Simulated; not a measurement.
# Mg3Co: one candidate structure

Aim: relax Mg3Co from this start, structure listed in a database for this formula (Pmm2, No. 25), and see where it ends.

Computed with an electronic-structure code (DFT PBE, scalar-relativistic, plane waves, PAW, unless a step's input says otherwise).

### 1 The structure to begin with

Symmetry: Pmm2, No. 25, orthorhombic system. Conventional cell: a = 3.045 Å, b = 4.602 Å, c = 5.031 Å, α = 90.00°, β = 90.00°, γ = 90.00°. Around Mg (site symmetry mm2) lie 4 Co at 2.91 to 2.97 Å and 8 Mg at 2.91 to 3.05 Å. Mg (site symmetry mm2) is surrounded by 8 Mg at 2.78 to 3.10 Å and 4 Co at 2.86 Å. Mg (site symmetry mm2) has 2 Co at 2.78 Å and 10 Mg at 2.78 to 3.10 Å as nearest neighbours. Co (site symmetry mm2) is surrounded by 10 Mg at 2.78 to 2.97 Å and 2 Co at 3.05 Å.

Coordinates:

```
Mg Co
1.0
     3.04549    0.00000    0.00000
     0.00000    4.60241    0.00000
     0.00000    0.00000    5.03092
Mg Co
3 1
Cartesian
  0.0000 0.0000 3.3705
  0.0000 2.3012 1.5866
  1.5227 2.3012 4.2885
  1.5227 0.0000 0.8163
```

### 2 Probe: one point at the start

Input file input.yaml:

```yaml
crystal:
  lattice:
    - [3.045493, 0.0, 0.0]
    - [0.0, 4.602405, 0.0]
    - [0.0, 0.0, 5.030919]
  atoms:
    - { symbol: Mg, position: [0.0, 0.0, 0.669959] }
    - { symbol: Mg, position: [0.0, 0.5, 0.31536] }
    - { symbol: Mg, position: [0.5, 0.5, 0.852429] }
    - { symbol: Co, position: [0.5, 0.0, 0.162251], spin: 3.0 }
basis:
  ecutwfc: 420
kpoints:
  mp_grid: { grid: [6, 4, 4] }
hamiltonian:
  xc: pbe
scf:
  occupations: { method: gaussian, width: 0.1 }
  lower_state_search: "off"
output:
  forces: true
  stress: true
  eigenvalues: true
  populations: true
magnetization:
  spin_polarized: true
```

Run with:

```
$ dft run input.yaml --threads 1 --pin off --max-ram 2560MiB --backend cpu --events-out ev --progress --plain --runs-dir out
```

The log of the run (excerpt; [...] marks lines left out):

```text
Warning: RAYON_NUM_THREADS=1 ignored (pool sized by the plan → 1); use --threads N
[...]
Pseudopotentials: kind: paw
Pseudopotential: Mg, paw, valence charge 10, recommended cutoff 420 eV (normal), Mg.paw
Pseudopotential: Co, paw, valence charge 17, recommended cutoff 420 eV (normal), Co.paw
Functional definition: PBE
[...]
Crystal: 4 atoms, lattice volume = 70.516 Å³
Basis set: ecut = 420 eV, 1393 PW (Γ), exchange–correlation on 48×64×72 points (8 copies of the dense FFT grid, shifted against one another)
Bands: 30, of which v1, the nominal top of the filled ones, is band 24 counted from 1 (23 counted from 0)
Symmetry: 4 space group operations
Space group: Pmm2 (ITA 25), of the structure as read, at distance tolerance 4.1e-5 Å
Magnetic group: BNS 25.57 (UNI 155), of the structure as read, at distance tolerance 4.1e-5 Å
k-points: 36 of 96 (time reversal used)
[...]
Starting moments: Σ|m| = 3 μB on 1 of 4 sites
[...]
SCF iter   1: F=—  HF=-10896.321170 eV  |F-HF|=—  |Δ(HF+E_count)|=         —  Δρ=5.95e-2 (↑5.95e-2 ↓4.08e-2)  dr2=4.11e-1  dr2_m=1.53e0  M=1.705 μB ∫|m|=2.210 μB  β_m=0.30  ethr=8.66e-4  ⟨swp⟩=1.0  Hψ=11055  notcnv=0
[...]
spin=Collinear: Kerker preconditioning applied to the charge; magnetization (m = ρ↑ − ρ↓) channel mixes plain (no charge-response kernel on spin).
[...]
SCF converged after 15 iterations
an eigenvalue changed by more than its tolerance at an iteration that met the thresholds in force, so the SCF went on 1 time: the last check found none over its tolerance
Magnetization: 1.0112 μB (24.0056 up, 22.9944 down)
Absolute magnetization: 1.4036 μB (∫|ρ↑−ρ↓|, with the PAW one-centre terms)
Spin contamination: 0.0910 ħ² per cell (⟨S²⟩ above its minimum at these occupations)
Per-site moments (μB) at R_I (Å): [(-0.025991927727921183, 1.1992834732999633), (-0.029252140542808495, 1.1478215943749623), (-0.010395174021939457, 1.1465011041227162), (1.1856045396061827, 1.1465011041227162)]
Free energy (F): -10896.695954 eV
[...]
E sigma→0 (E₀):  -10896.688169 eV
Entropy (-TS):   -0.015570 eV (-3.892 meV/atom)
Fermi energy:    8.363801 eV
[...]
--- Forces (eV/Å), atoms counted from 1 ---
  atom   1  Mg     0.00000000     0.00000000    -0.00283641
  atom   2  Mg     0.00000000     0.00000000     0.09519178
  atom   3  Mg     0.00000000     0.00000000    -0.12628440
  atom   4  Co     0.00000000     0.00000000     0.03392464
[...]
--- Stress (GPa, compression-positive) ---
       -1.885495       0.000000       0.000000
        0.000000       1.864625       0.000000
        0.000000       0.000000       2.626893
  P = ⅓ Tr σ = 0.8687 GPa (8.687 kbar)
--- Band table (eV; the first three rows and the last of 72) ---
[...]
--- Löwdin populations: 4 sites ---
  site symbol       q [e]    m [muB]
     0     Mg      9.2926    -0.0031
     1     Mg      9.3072    -0.0145
     2     Mg      9.3748     0.0030
     3     Co     17.3949     1.1523
  spilling = 0.034692 (of n_electrons = 47.000000)
```

It took 11 s on 1 thread of Intel Xeon 6975P-C (Granite Rapids), shared host; peak memory 0.47 GiB.

Per atom:

```csv
atom,moment in the atom's sphere (μB),Löwdin electrons
Mg1,-0.03,9.29
Mg2,-0.03,9.31
Mg3,-0.01,9.38
Co4,1.19,17.39
```

The Löwdin counts miss 1.63 of the 47 electrons, which the atomic orbitals do not span, so they are no charges.

Read-out: pressure 0.9 GPa, largest force 0.13 eV/Å, gap on this mesh none (metal). By this gap the next run takes a mesh of 16×10×10.

### 3 Relaxing cell and atoms

Input file input.yaml:

```yaml
crystal:
  lattice:
    - [3.045493, 0.0, 0.0]
    - [0.0, 4.602405, 0.0]
    - [0.0, 0.0, 5.030919]
  atoms:
    - { symbol: Mg, position: [0.0, 0.0, 0.669959] }
    - { symbol: Mg, position: [0.0, 0.5, 0.31536] }
    - { symbol: Mg, position: [0.5, 0.5, 0.852429] }
    - { symbol: Co, position: [0.5, 0.0, 0.162251], spin: 1.3 }
basis:
  ecutwfc: 420
kpoints:
  mp_grid: { grid: [16, 10, 10] }
hamiltonian:
  xc: pbe
scf:
  occupations: { method: gaussian, width: 0.1 }
output:
  forces: true
  stress: true
  eigenvalues: true
  populations: true
magnetization:
  spin_polarized: true
relax:
  adjacent_minimum: "off"
  f_tol: 0.01
  max_steps: 80
  cell: { stress_tol: 0.05 }
```

Run with:

```
$ dft run input.yaml --threads 1 --pin off --max-ram 2560MiB --backend cpu --events-out ev --progress --plain --runs-dir out
```

The log of the run:

```text
Warning: RAYON_NUM_THREADS=1 ignored (pool sized by the plan → 1); use --threads N
Engine: dft, x86_64-unknown-linux-gnu
[... 4 set-up lines as earlier in the session ...]
  parameter kappa = 0.804
  parameter beta = 0.06672455060314922
  exchange = pbe_x(kappa = kappa, mu = beta*pi^2/3)
  correlation = pbe_c(beta = beta)
Crystal: 4 atoms, lattice volume = 70.516 Å³
Basis set: ecut = 420 eV, 1393 PW (Γ), exchange–correlation on 48×64×72 points (8 copies of the dense FFT grid, shifted against one another)
Bands: 29, of which v1, the nominal top of the filled ones, is band 24 counted from 1 (23 counted from 0)
[... 2 set-up lines as earlier in the session ...]
Magnetic group: BNS 25.57 (UNI 155), of the structure as read, at distance tolerance 4.1e-5 Å
k-points: 324 of 1600 (time reversal used)
Non-local potential: Mg, projectors of the file, l = 0: 3, l = 1: 2, l = 2: 1
Non-local potential: Co, projectors of the file, l = 0: 3, l = 1: 2, l = 2: 3, l = 3: 1
PAW form: soft (Blöchl's): semilocal exchange-correlation on the pseudo side does not see the compensation charge
PAW one-centre angular grid: Mg, 110 points (default); XC on 64 Gauss nodes
PAW one-centre angular grid: Co, 590 points (default); XC on 64 Gauss nodes
Initial density: superposition of atomic densities (chi_scale 0.1, normalization cell, long waves kept (reshape's long-wave potential 0.01 eV rms))
Starting moments: Σ|m| = 1.3 μB on 1 of 4 sites
Initial wavefunctions: pseudopotential atomic-orbital guess
Functional: x = pbe(κ = 0.804, μ = 0.2195149727645171), c = pbe(β = 0.06672455060314922)
SCF iter   1: F=—  HF=-10896.463914 eV  |F-HF|=—  |Δ(HF+E_count)|=         —  Δρ=4.24e-2 (↑2.06e-2 ↓4.24e-2)  dr2=1.94e0  dr2_m=1.04e-1  M=1.345 μB ∫|m|=1.546 μB  β_m=0.30  ethr=3.10e-3  ⟨swp⟩=5.6  Hψ=68268  notcnv=0
Mixer restart at iter 1: flushing history
preconditioner: auto → Kerker (q_TF=auto, 2.550 Å⁻¹)  [metal: Δε(μ)=0.002 eV  Ē_g=5.019 eV  σ=0.100 eV  W_gap=0.01  n_scr=20 (ndim 8)  ℏωp=17.1 eV  f_vac=0.000  D(μ)=3.39/eV (n_scr^D=34)]
spin=Collinear: Kerker preconditioning applied to the charge; magnetization (m = ρ↑ − ρ↓) channel mixes plain (no charge-response kernel on spin).
SCF iter   2: F=—  HF=-10895.796915 eV  |F-HF|=—  |Δ(HF+E_count)|=   6.67e-1  Δρ=1.64e-2 (↑1.64e-2 ↓1.18e-2)  dr2=1.36e-1  dr2_m=7.72e-2  M=1.337 μB ∫|m|=1.566 μB  β_m=0.31  ethr=3.10e-3  ⟨swp⟩=2.0  Hψ=30834  notcnv=0  defer=368
SCF iter   3: F=—  HF=-10896.137538 eV  |F-HF|=—  |Δ(HF+E_count)|=         —  Δρ=1.96e-2 (↑1.96e-2 ↓1.28e-2)  dr2=1.27e-1  dr2_m=1.39e-1  M=1.435 μB ∫|m|=1.713 μB  β_m=0.31  ethr=2.90e-4  ⟨swp⟩=2.0  Hψ=27577  notcnv=0  defer=378
Mixer restart at iter 3: flushing history
SCF iter   4: F=—  HF=-10896.336505 eV  |F-HF|=—  |Δ(HF+E_count)|=   1.99e-1  Δρ=1.20e-2 (↑1.20e-2 ↓6.68e-3)  dr2=1.56e-1  dr2_m=2.96e-2  M=1.361 μB ∫|m|=1.655 μB  β_m=0.52  ethr=2.70e-4  ⟨swp⟩=2.0  Hψ=25427  notcnv=0  defer=379
SCF iter   5: F=—  HF=-10896.639730 eV  |F-HF|=—  |Δ(HF+E_count)|=   3.03e-1  Δρ=8.80e-3 (↑3.05e-3 ↓8.80e-3)  dr2=1.47e-1  dr2_m=1.50e-2  M=1.216 μB ∫|m|=1.544 μB  β_m=0.76  ethr=2.70e-4  ⟨swp⟩=2.0  Hψ=40053  notcnv=0  defer=394
SCF iter   6: F=—  HF=-10896.680038 eV  |F-HF|=—  |Δ(HF+E_count)|=   4.03e-2  Δρ=1.16e-2 (↑3.36e-3 ↓1.16e-2)  dr2=1.74e-1  dr2_m=1.17e-2  M=1.137 μB ∫|m|=1.482 μB  β_m=0.59  ethr=2.70e-4  ⟨swp⟩=2.0  Hψ=25280  notcnv=0  defer=406
SCF iter   7: F=—  HF=-10896.682937 eV  |F-HF|=—  |Δ(HF+E_count)|=   2.90e-3  Δρ=4.77e-3 (↑3.19e-3 ↓4.77e-3)  dr2=2.54e-2  dr2_m=5.38e-4  M=1.102 μB ∫|m|=1.459 μB  β_m=0.63  ethr=2.70e-4  ⟨swp⟩=2.1  Hψ=26546  notcnv=0  defer=411
SCF iter   8: F=—  HF=-10896.685299 eV  |F-HF|=—  |Δ(HF+E_count)|=   2.36e-3  Δρ=5.11e-3 (↑1.50e-3 ↓5.11e-3)  dr2=1.91e-2  dr2_m=2.36e-3  M=1.125 μB ∫|m|=1.482 μB  β_m=0.82  ethr=5.41e-5  ⟨swp⟩=1.1  Hψ=23880  notcnv=0  defer=402
SCF iter   9: F=—  HF=-10896.685813 eV  |F-HF|=—  |Δ(HF+E_count)|=   5.14e-4  Δρ=3.16e-3 (↑2.73e-4 ↓3.16e-3)  dr2=6.22e-3  dr2_m=1.57e-3  M=1.140 μB ∫|m|=1.500 μB  β_m=0.91  ethr=4.07e-5  ⟨swp⟩=2.0  Hψ=21145  notcnv=0  defer=404
SCF iter  10: F=—  HF=-10896.686788 eV  |F-HF|=—  |Δ(HF+E_count)|=   9.74e-4  Δρ=9.15e-4 (↑2.71e-4 ↓9.15e-4)  dr2=2.66e-4  dr2_m=2.22e-4  M=1.160 μB ∫|m|=1.522 μB  β_m=0.95  ethr=1.32e-5  ⟨swp⟩=2.0  Hψ=22239  notcnv=0  defer=413
SCF iter  11: F=—  HF=-10896.686794 eV  |F-HF|=—  |Δ(HF+E_count)|=   6.55e-6  Δρ=1.75e-4 (↑1.75e-4 ↓7.61e-5)  dr2=5.66e-6  dr2_m=8.23e-6  M=1.165 μB ∫|m|=1.528 μB  β_m=0.96  ethr=5.67e-7  ⟨swp⟩=1.9  Hψ=22928  notcnv=0  defer=419
SCF iter  12: F=—  HF=-10896.686798 eV  |F-HF|=—  |Δ(HF+E_count)|=   3.98e-6  Δρ=7.44e-5 (↑9.40e-6 ↓7.44e-5)  dr2=3.33e-6  dr2_m=8.88e-7  M=1.163 μB ∫|m|=1.527 μB  β_m=0.93  ethr=1.20e-8  ⟨swp⟩=2.0  Hψ=34228  notcnv=0  defer=419
SCF iter  13: F=—  HF=-10896.686798 eV  |F-HF|=—  |Δ(HF+E_count)|=   2.36e-7  Δρ=2.81e-5 (↑8.13e-6 ↓2.81e-5)  dr2=3.57e-7  dr2_m=2.03e-7  M=1.163 μB ∫|m|=1.527 μB  β_m=0.97  ethr=7.09e-9  ⟨swp⟩=2.0  Hψ=22987  notcnv=0  defer=419
SCF iter  14: F=—  HF=-10896.686798 eV  |F-HF|=—  |Δ(HF+E_count)|=   1.65e-8  Δρ=5.97e-6 (↑2.73e-6 ↓5.97e-6)  dr2=1.53e-8  dr2_m=1.04e-8  M=1.163 μB ∫|m|=1.527 μB  β_m=0.97  ethr=7.60e-10  ⟨swp⟩=2.0  Hψ=21937  notcnv=0  defer=419
SCF iter  15: F=-10896.686798 eV  HF=-10896.686798 eV  |F-HF|=3.99e-9  |Δ(HF+E_count)|=  8.35e-10  Δρ=3.54e-6 (↑3.99e-7 ↓3.54e-6)  dr2=5.23e-9  dr2_m=2.16e-9  M=1.163 μB ∫|m|=1.527 μB  ethr=3.25e-11  ⟨swp⟩=4.2  Hψ=61702  notcnv=0
SCF 1 converged in 15 iterations: F = -10896.686798 eV  dr2 = 5.23e-9
relax step   1: F+E_penalty+E_count = -10896.68679846 eV  Δ(F+E_penalty+E_count) = +0.000e0 eV  max|allowed force component| = 1.342e-1 eV/Å  Δτ_max = 0.0000 Å  P = +1.106 GPa  Ω = 70.516 Å³  (15 SCF iters, dr2 threshold 1.00e-7 eV, accepted)
[... from here on, the SCF cycles and remarks between the steps are left out ...]
relax step   2: F+E_penalty+E_count = -10896.72321060 eV  Δ(F+E_penalty+E_count) = -3.641e-2 eV  max|allowed force component| = 9.762e-2 eV/Å  Δτ_max = 0.0185 Å  P = +0.106 GPa  Ω = 71.511 Å³  energy of the carried Pulay correction = -1.672e-4 eV  (9 SCF iters, dr2 threshold 4.00e-7 eV, accepted)
relax step   3: F+E_penalty+E_count = -10896.68824142 eV  Δ(F+E_penalty+E_count) = +3.497e-2 eV  max|allowed force component| = 6.353e-1 eV/Å  Δτ_max = 0.1321 Å  P = +0.309 GPa  Ω = 71.086 Å³  energy of the carried Pulay correction = -9.606e-5 eV  (9 SCF iters, dr2 threshold 4.00e-7 eV, rejected (line search))
relax step   4: F+E_penalty+E_count = -10896.73500186 eV  Δ(F+E_penalty+E_count) = -1.179e-2 eV  max|allowed force component| = 6.926e-2 eV/Å  Δτ_max = 0.0424 Å  P = -0.300 GPa  Ω = 71.985 Å³  energy of the carried Pulay correction = -2.462e-4 eV  (14 SCF iters, accepted)
relax step   5: F+E_penalty+E_count = -10896.73633197 eV  Δ(F+E_penalty+E_count) = -1.330e-3 eV  max|allowed force component| = 7.663e-3 eV/Å  Δτ_max = 0.0126 Å  P = +0.131 GPa  Ω = 71.400 Å³  energy of the carried Pulay correction = -1.487e-4 eV  (8 SCF iters, dr2 threshold 4.00e-7 eV, accepted)
relax step   6: F+E_penalty+E_count = -10896.73635143 eV  Δ(F+E_penalty+E_count) = -1.946e-5 eV  max|allowed force component| = 2.967e-3 eV/Å  Δτ_max = 0.0033 Å  P = -0.075 GPa  Ω = 71.671 Å³  energy of the carried Pulay correction = -1.940e-4 eV  (9 SCF iters, dr2 threshold 8.58e-8 eV, accepted)
relax step   7: F+E_penalty+E_count = -10896.73639474 eV  Δ(F+E_penalty+E_count) = -4.331e-5 eV  max|allowed force component| = 2.047e-4 eV/Å  Δτ_max = 0.0010 Å  P = +0.001 GPa  Ω = 71.572 Å³  energy of the carried Pulay correction = -1.775e-4 eV  (8 SCF iters, dr2 threshold 2.03e-8 eV, accepted)
relax step   8: F+E_penalty+E_count = -10896.73694159 eV  Δ(F+E_penalty+E_count) = -5.469e-4 eV  max|allowed force component| = 2.105e-4 eV/Å  Δτ_max = 0.0000 Å  P = +0.026 GPa  Ω = 71.572 Å³  stress off target by 4.80e-2 GPa  SCF on the basis re-selected at this cell (its energy is not comparable with the rows above)  (14 SCF iters)
basis re-selected at this cell: Δ(F+E_penalty+E_count) = -5.469e-4 eV, ΔP = +0.025 GPa vs the last step (what re-selecting the basis moved, of the pressure what is left beyond the Pulay correction that the steps carried, after the strain that the cell walked since its last selection, with what the two solves' SCF thresholds leave and, on support functions, any second-order correction that the steps lacked; it is no measure of the basis error at this ecutwfc). The dense FFT grid was sized anew with the basis: this SCF ran on 20×32×36 points, the steps before it on 24×32×36, so part of this shift can come from that change (see relax.cell in the input reference). This SCF's stress stands 4.80e-2 GPa from its target on what of the cell is left free (relax.cell.stress_tol is 5.00e-2 GPa) and its largest allowed force component is 2.11e-4 eV/Å (relax.f_tol is 1.00e-2 eV/Å): within both
SCF converged after 14 iterations
Magnetization: 1.2337 μB (24.1168 up, 22.8832 down)
Absolute magnetization: 1.6033 μB (∫|ρ↑−ρ↓|, with the PAW one-centre terms)
Spin contamination: 0.1052 ħ² per cell (⟨S²⟩ above its minimum at these occupations)
Per-site moments (μB) at R_I (Å): [(-0.021502079209944718, 1.2013690231506289), (-0.023320854098076504, 1.1717206223198366), (-0.0026554150705348713, 1.155130860667435), (1.3718689722949804, 1.155130860667435)]
Free energy (F): -10896.736942 eV
Harris-Foulkes:  -10896.736942 eV  (|F-HF|=5.46e-12)
Internal energy: -10896.724683 eV  (E = F + TS)
E sigma→0 (E₀):  -10896.730812 eV
Entropy (-TS):   -0.012259 eV (-3.065 meV/atom)
Fermi energy:    8.187773 eV
--- Per-component energies (eV) ---
  E_band       = -1394.885810
  E_kinetic    = 677.016048
  E_local      = -8463.892436  (includes V_loc(G=0)·N_el)
  E_nonlocal   = 746.430778
  E_hartree    = 3267.582958
  E_xc         = -243.575820
  E_vxc        = -314.140503  (∫ρ·V_xc dr)
  E_paw        = -2394.301348  (= ΣΔE_a)
  E_vpaw       = -575.465658  (= ΣTr[D̂ρ^β])
  E_aug_tail   = 0.000069  (compensation charges beyond the density's cutoff)
  E_ewald      = -4485.984932
  E_smearing   = -0.012259  (= −TS)
  E_closure    = 0.000000  (closes the sum)
  Σ components = -10896.736942   (vs F -10896.736942, Δ=0.00e0)
--- Forces (eV/Å), atoms counted from 1 ---
  atom   1  Mg     0.00000000     0.00000000    -0.00021050
  atom   2  Mg     0.00000000     0.00000000     0.00013874
  atom   3  Mg     0.00000000     0.00000000     0.00001106
  atom   4  Co     0.00000000     0.00000000     0.00006075
  max |Σ_I F_I| component: 3.76e-8 eV/Å
--- Stress (GPa, compression-positive) ---
        0.003107       0.000000       0.000000
        0.000000       0.026956       0.000000
        0.000000       0.000000       0.047971
  P = ⅓ Tr σ = 0.0260 GPa (0.260 kbar)
--- Band table (eV; the first three rows and the last of 648) ---
  k-point 0 ↑: bands = ["-87.0639", "-67.3115", "-67.2851", "-67.1957", "-50.6384", "-50.2045", "-50.1840", "-34.1025", "-34.0569", "-34.0503", "-34.0395", "-34.0224", "-34.0092", "-33.9626", "-33.9359", "-33.9130", "0.7856", "5.2383", "5.8623", "6.3395", "6.5048", "6.7005", "6.7044", "7.1078", "7.2096", "9.1639", "11.9336", "13.1323", "13.4207"]
[... 3 lines left out ...]
--- Relaxed structure (7 steps of the walk, 6 accepted, 1 SCFs on fresh bases) ---
  F+E_penalty+E_count = -10896.73694159 eV   max|allowed force component| = 2.105e-4 eV/Å   (the final SCF, on the basis selected at the relaxed cell)
  cell:  # Å, volume = 71.5721 Å³
    - [2.9124097530924336, 0.0, 0.0]
    - [0.0, 4.697140419295895, 0.0]
    - [0.0, 0.0, 5.231882790875426]
  atoms:
    - { symbol: Mg, position: [0.0, 0.0, 0.6575551849000253] }
    - { symbol: Mg, position: [0.0, 0.5, 0.3277502310862534] }
    - { symbol: Mg, position: [0.5, 0.5, 0.8615941788764904] }
    - { symbol: Co, position: [0.5, 0.0, 0.1530994051372307] }
--- Löwdin populations: 4 sites ---
  site symbol       q [e]    m [muB]
     0     Mg      9.3057     0.0023
     1     Mg      9.3186    -0.0030
     2     Mg      9.3763     0.0063
     3     Co     17.3326     1.3378
  spilling = 0.035464 (of n_electrons = 47.000000)
```

It took 10 min on 1 thread of Intel Xeon 6975P-C (Granite Rapids), shared host; peak memory 1.3 GiB.

The steps of the relaxation:

```
step  energy from step 1 (eV/cell)  largest force component (eV/Å)  pressure (GPa)  volume (Å³)
   1                        0.0000                          0.1342            1.11        70.52
   2                       -0.0364                          0.0976            0.11        71.51
   3                       -0.0014                          0.6353            0.31        71.09
   4                       -0.0482                          0.0693           -0.30        71.98
   5                       -0.0495                          0.0077            0.13        71.40
   6                       -0.0496                          0.0030           -0.07        71.67
   7                       -0.0496                          0.0002            0.00        71.57
   8                       -0.0501                          0.0002            0.03        71.57
```

Step 1 is the start. Step 8 repeats the geometry before it on a plane-wave basis chosen anew for that cell, so its energy need not be comparable with the rows above. Step 3 was tried and not accepted.

|  | before | after | change |
| --- | --- | --- | --- |
| a (Å) | 3.045 | 2.912 | -4.4 % |
| b (Å) | 4.602 | 4.697 | +2.1 % |
| c (Å) | 5.031 | 5.232 | +4.0 % |
| volume (Å³/atom) | 17.63 | 17.89 | +1.5 % |
| shortest distance (Å) | 2.779 | 2.800 | +0.8 % |
| space group (0.01 Å) | Pmm2 | Pmm2 | same |

Forces and stress were held to the start's 4 operations: a distortion of lower symmetry was not tested.

By site:

```csv
atom,moment in the atom's sphere (μB),Löwdin electrons
Mg1,-0.02,9.31
Mg2,-0.02,9.32
Mg3,0.00,9.38
Co4,1.37,17.33
```

The Löwdin counts miss 1.67 of the 47 electrons, which the atomic orbitals do not span, so they are no charges.

(Part 1 of 2 ends here.)
